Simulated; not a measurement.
# SiO2: lattice vibrations and screening, part 4 of 4

Aim: for SiO2, relax to small forces and stress, compute the phonons at Γ and, if it has a gap, its response to an electric field and read the electric field gradients at the nuclei.

DFT PBE, scalar-relativistic, plane waves, PAW. The steps go on from the part before.

## 5. Field gradients

File input.yaml:

```yaml
crystal:
  lattice:
    - [-4.5049452481, 4.5049452481, 2.6362185291]
    - [4.5049452481, -4.5049452481, 2.6362185291]
    - [4.5049452481, 4.5049452481, -2.6362185291]
  atoms:
    - { symbol: Si, position: [0.176922428, 0.176922428, 0.353844856] }
    - { symbol: Si, position: [0.823077572, 0.176922428, 0.0] }
    - { symbol: Si, position: [0.176922428, 0.823077572, 0.0] }
    - { symbol: Si, position: [0.823077572, 0.823077572, 0.646155144] }
    - { symbol: O, position: [0.5, 0.5, 0.5] }
    - { symbol: O, position: [0.0, 0.5, 0.0] }
    - { symbol: O, position: [0.5, 0.0, 0.0] }
    - { symbol: O, position: [0.0, 0.0, 0.5] }
    - { symbol: O, position: [0.0, 0.2094614965, 0.2094614965] }
    - { symbol: O, position: [0.7905385035, 0.0, 0.7905385035] }
    - { symbol: O, position: [0.2094614965, 0.0, 0.2094614965] }
    - { symbol: O, position: [0.0, 0.7905385035, 0.7905385035] }
basis:
  ecutwfc: 420
kpoints:
  mp_grid: { grid: [6, 6, 6] }
hamiltonian:
  xc: pbe
scf:
  occupations: { method: fixed }
output:
  forces: true
  stress: true
  eigenvalues: true
  efg: {}
checkpoint:
  read: start.run
  write: ck
  compress: false
  write_wavefunctions: false
  write_every: 100000
```

Command:

```console
$ dft run input.yaml --threads 4 --pin off --max-ram 12288MiB --backend cpu --events-out ev --progress --plain --runs-dir out
```

Output:

```text
Warning: RAYON_NUM_THREADS=4 ignored (pool sized by the plan → 4); use --threads N
Engine: dft, aarch64-unknown-linux-gnu
Pseudopotentials: kind: paw
Pseudopotential: Si, paw, valence charge 4, recommended cutoff 420 eV (normal), Si.paw
Pseudopotential: O, paw, valence charge 6, recommended cutoff 420 eV (normal), O.paw
Functional definition: PBE
  parameter kappa = 0.804
  parameter beta = 0.06672455060314922
  exchange = pbe_x(kappa = kappa, mu = beta*pi^2/3)
  correlation = pbe_c(beta = beta)
Crystal: 12 atoms, lattice volume = 214.003 Å³
Basis set: ecut = 420 eV, 4173 PW (Γ), exchange–correlation on 96×96×96 points (8 copies of the dense FFT grid, shifted against one another)
Bands: 44, of which v1, the nominal top of the filled ones, is band 32 counted from 1 (31 counted from 0)
Symmetry: 16 space group operations
Space group: I4/mmm (ITA 139), of the structure as read, at distance tolerance 6.0e-5 Å
k-points: 30 of 216
Non-local potential: Si, projectors of the file, l = 0: 2, l = 1: 2, l = 2: 2
Non-local potential: O, projectors of the file, l = 0: 2, l = 1: 2, l = 2: 1
PAW form: soft (Blöchl's): semilocal exchange-correlation on the pseudo side does not see the compensation charge
PAW one-centre angular grid: Si, 110 points (default); XC on 64 Gauss nodes
PAW one-centre angular grid: O, 110 points (default); XC on 64 Gauss nodes
Initial density: read from a saved state, or passed on in memory by an earlier SCF of this step, an earlier step, the calling program or the single point that the run made first
Initial wavefunctions: pseudopotential atomic-orbital guess
Functional: x = pbe(κ = 0.804, μ = 0.2195149727645171), c = pbe(β = 0.06672455060314922)
iter 1 solved again at ethr=3.14e-8 eV; its pass at ethr=3.10e-3 eV (dr2=2.01e-5 eV) is discarded
SCF iter   1: F=—  HF=-7096.261408 eV  |F-HF|=—  |Δ(HF+E_count)|=         —  Δρ=2.27e-7  dr2=6.53e-11  ethr=3.14e-8  ⟨swp⟩=4.0  Hψ=9305  notcnv=0  defer=297
eigensolver tolerance schedule: the retry pair's looser diagonalisation over-reported the residual by 307830.39 of it (diagonalisation noise at an unbounded share of the residual, at the tolerance the schedule requests for it); recorded, not acted on — ethr = c·dr2/N_el stays at c = 1.0e-1
preconditioner: auto → Resta (q_TF=auto, 2.231 Å⁻¹)  ε∞=2.6  [insulator: Δε(μ)=5.359 eV  Ē_g=16.300 eV  n_scr=44 (ndim 8)  ℏωp=20.3 eV  f_vac=0.344  ε∞_Penn≈2.6]
SCF iter   2: F=-7096.261408 eV  HF=-7096.261408 eV  |F-HF|=1.27e-11  |Δ(HF+E_count)|=   2.19e-9  Δρ=1.34e-7  dr2=2.26e-11  ethr=1.00e-12  ⟨swp⟩=16.1  Hψ=8777  notcnv=0
SCF 1 converged in 2 iterations: F = -7096.261408 eV  dr2 = 2.26e-11
SCF converged after 2 iterations
Free energy (F): -7096.261408 eV
Harris-Foulkes:  -7096.261408 eV  (|F-HF|=1.27e-11)
Internal energy: -7096.261408 eV  (E = F + TS)
E sigma→0 (E₀):  -7096.261408 eV
Fermi energy:    -0.187589 eV
--- Per-component energies (eV) ---
  E_band       = -459.375004
  E_kinetic    = 1607.066107
  E_local      = -5502.570106  (includes V_loc(G=0)·N_el)
  E_nonlocal   = 479.273417
  E_hartree    = 2104.679149
  E_xc         = -814.814232
  E_vxc        = -945.495275  (∫ρ·V_xc dr)
  E_paw        = -3325.551293  (= ΣΔE_a)
  E_vpaw       = -307.028101  (= ΣTr[D̂ρ^β])
  E_aug_tail   = 0.020893  (compensation charges beyond the density's cutoff)
  E_ewald      = -1644.365343
  E_smearing   = -0.000000  (= −TS)
  E_closure    = -0.000000  (closes the sum)
  Σ components = -7096.261408   (vs F -7096.261408, Δ=0.00e0)
--- Forces (eV/Å), atoms counted from 1 ---
  atom   1  Si    -0.00032179    -0.00032179     0.00000000
  atom   2  Si    -0.00032179     0.00032179    -0.00000000
  atom   3  Si     0.00032179    -0.00032179     0.00000000
  atom   4  Si     0.00032179     0.00032179     0.00000000
  atom   5  O      0.00000000     0.00000000     0.00000000
  atom   6  O      0.00000000    -0.00000000    -0.00000000
  atom   7  O      0.00000000    -0.00000000     0.00000000
  atom   8  O      0.00000000     0.00000000     0.00000000
  atom   9  O      0.00074536     0.00000000     0.00000000
  atom  10  O      0.00000000    -0.00074536     0.00000000
  atom  11  O      0.00000000     0.00074536     0.00000000
  atom  12  O     -0.00074536     0.00000000     0.00000000
  max |Σ_I F_I| component: 4.34e-19 eV/Å
--- Stress (GPa, compression-positive) ---
       -0.000461       0.000000       0.000000
        0.000000      -0.000461      -0.000000
        0.000000       0.000000       0.000053
  P = ⅓ Tr σ = -0.0003 GPa (-0.003 kbar)
--- PAW observables at the nuclei: V_zz in 10²¹ V/m², potentials from the cell's mean, atoms counted from 1 ---
  atom   1  Si V_zz =    +0.398527   η = 0.7301   by run symmetry: allowed
            electrostatic potential = -1351.506078 V   contact ρ = none
  atom   2  Si V_zz =    +0.398527   η = 0.7301   by run symmetry: allowed
            electrostatic potential = -1351.506078 V   contact ρ = none
  atom   3  Si V_zz =    +0.398527   η = 0.7301   by run symmetry: allowed
            electrostatic potential = -1351.506078 V   contact ρ = none
  atom   4  Si V_zz =    +0.398527   η = 0.7301   by run symmetry: allowed
            electrostatic potential = -1351.506078 V   contact ρ = none
  atom   5  O  V_zz =   +10.785053   η = 0.0098   by run symmetry: allowed
            electrostatic potential = -616.160629 V   contact ρ = none
  atom   6  O  V_zz =   +10.785053   η = 0.0098   by run symmetry: allowed
            electrostatic potential = -616.160629 V   contact ρ = none
  atom   7  O  V_zz =   +10.785053   η = 0.0098   by run symmetry: allowed
            electrostatic potential = -616.160629 V   contact ρ = none
  atom   8  O  V_zz =   +10.785053   η = 0.0098   by run symmetry: allowed
            electrostatic potential = -616.160629 V   contact ρ = none
  atom   9  O  V_zz =   +10.298280   η = 0.0694   by run symmetry: allowed
            electrostatic potential = -616.146933 V   contact ρ = none
  atom  10  O  V_zz =   +10.298280   η = 0.0694   by run symmetry: allowed
            electrostatic potential = -616.146933 V   contact ρ = none
  atom  11  O  V_zz =   +10.298280   η = 0.0694   by run symmetry: allowed
            electrostatic potential = -616.146933 V   contact ρ = none
  atom  12  O  V_zz =   +10.298280   η = 0.0694   by run symmetry: allowed
            electrostatic potential = -616.146933 V   contact ρ = none
--- Band table (eV; the first three rows and the last of 30) ---
  k-point 0: bands = ["-19.5312", "-18.6864", "-18.1690", "-18.1690", "-17.5767", "-17.5531", "-17.5531", "-17.5521", "-9.0970", "-9.0970", "-7.5477", "-6.0937", "-5.9013", "-5.9013", "-5.5952", "-5.5678", "-3.4299", "-2.8620", "-2.8620", "-2.7184", "-2.2322", "-2.1852", "-2.1852", "-2.0902", "-2.0902", "-1.5370", "-1.5270", "-1.5270", "-0.9991", "-0.8364", "-0.2019", "-0.1889", "5.1710", "8.0820", "8.2261", "8.4375", "8.9236", "9.2603", "9.2603", "9.9178", "9.9178", "10.0809", "10.7324", "10.8936"]
  k-point 1: bands = ["-19.4972", "-18.7918", "-18.1671", "-18.0969", "-17.5715", "-17.5547", "-17.5532", "-17.5532", "-9.1949", "-9.0885", "-7.3889", "-6.0627", "-5.9477", "-5.8922", "-5.6308", "-5.5973", "-3.4252", "-2.8238", "-2.8233", "-2.7051", "-2.2906", "-2.2614", "-2.2251", "-2.1828", "-2.0396", "-1.6326", "-1.5493", "-1.3954", "-0.8576", "-0.7877", "-0.2591", "-0.2356", "5.3394", "7.9414", "8.1829", "8.4918", "8.8156", "9.2739", "9.3821", "9.8268", "9.8654", "9.9540", "10.5707", "10.9538"]
  k-point 2: bands = ["-19.4017", "-18.9893", "-18.1632", "-17.9951", "-17.5599", "-17.5591", "-17.5533", "-17.5532", "-9.3573", "-9.0715", "-7.0724", "-6.0716", "-5.9764", "-5.8656", "-5.7264", "-5.6640", "-3.4069", "-2.7319", "-2.7212", "-2.6700", "-2.4339", "-2.3625", "-2.3437", "-2.3236", "-1.9829", "-1.7527", "-1.5961", "-1.1172", "-0.6640", "-0.6534", "-0.4463", "-0.3287", "5.8005", "7.2990", "8.2613", "8.6518", "8.7912", "9.3726", "9.5239", "9.6280", "9.6809", "10.0279", "10.0716", "10.6409"]
  k-point 29: bands = ["-19.1217", "-19.1217", "-18.7194", "-17.5735", "-17.5637", "-17.5451", "-17.5451", "-17.5428", "-10.1351", "-8.0127", "-6.6918", "-6.6918", "-6.0543", "-5.8456", "-5.8456", "-5.5222", "-3.4597", "-3.0843", "-2.7644", "-2.6339", "-2.4745", "-2.4745", "-2.3787", "-1.9404", "-1.9404", "-1.6899", "-1.5791", "-1.1625", "-1.1625", "-0.3754", "-0.1876", "-0.1876", "7.2470", "7.2470", "7.3886", "7.8369", "8.4234", "8.4234", "8.8876", "9.5466", "9.5466", "10.0888", "10.2338", "11.1250"]
```

Run time: 3.6 s. Hardware: 4 threads of Arm Neoverse V1, shared host; peak memory 0.68 GiB.

Field gradients at the distinct sites:

```csv
atom,V_zz (10²¹ V/m²),η
Si1,0.399,0.73
O5,10.79,0.01
O9,10.30,0.07
```

## 6. Results

This closing draws on all 4 parts.

| quantity | value |
| --- | --- |
| optical modes at Γ (without the LO field) | 84i to 1202 cm⁻¹ |
| ε∞, principal values | 2.04, 2.04, 2.05 |
| mean Born charges | Si +3.44, O -1.75 to -1.69 e |
| largest V_zz, in size | 10.79 ×10²¹ V/m² at O |
| step 3, run with ecutwfc left out (against step 2) | 0.0 meV/atom |

In words: The structure is unstable at the zone centre: 3 of 33 optical modes are imaginary (lowest 84i cm⁻¹). ε∞ is 2.04, 2.04, 2.05; with unstable modes no static constant is defined. The largest field gradient is at O5 (10.79 ×10²¹ V/m²); where the nucleus has a quadrupole moment, the product sets the coupling seen in NMR or NQR. η reaches 0.73, at a site without such an axis as would force it to zero.
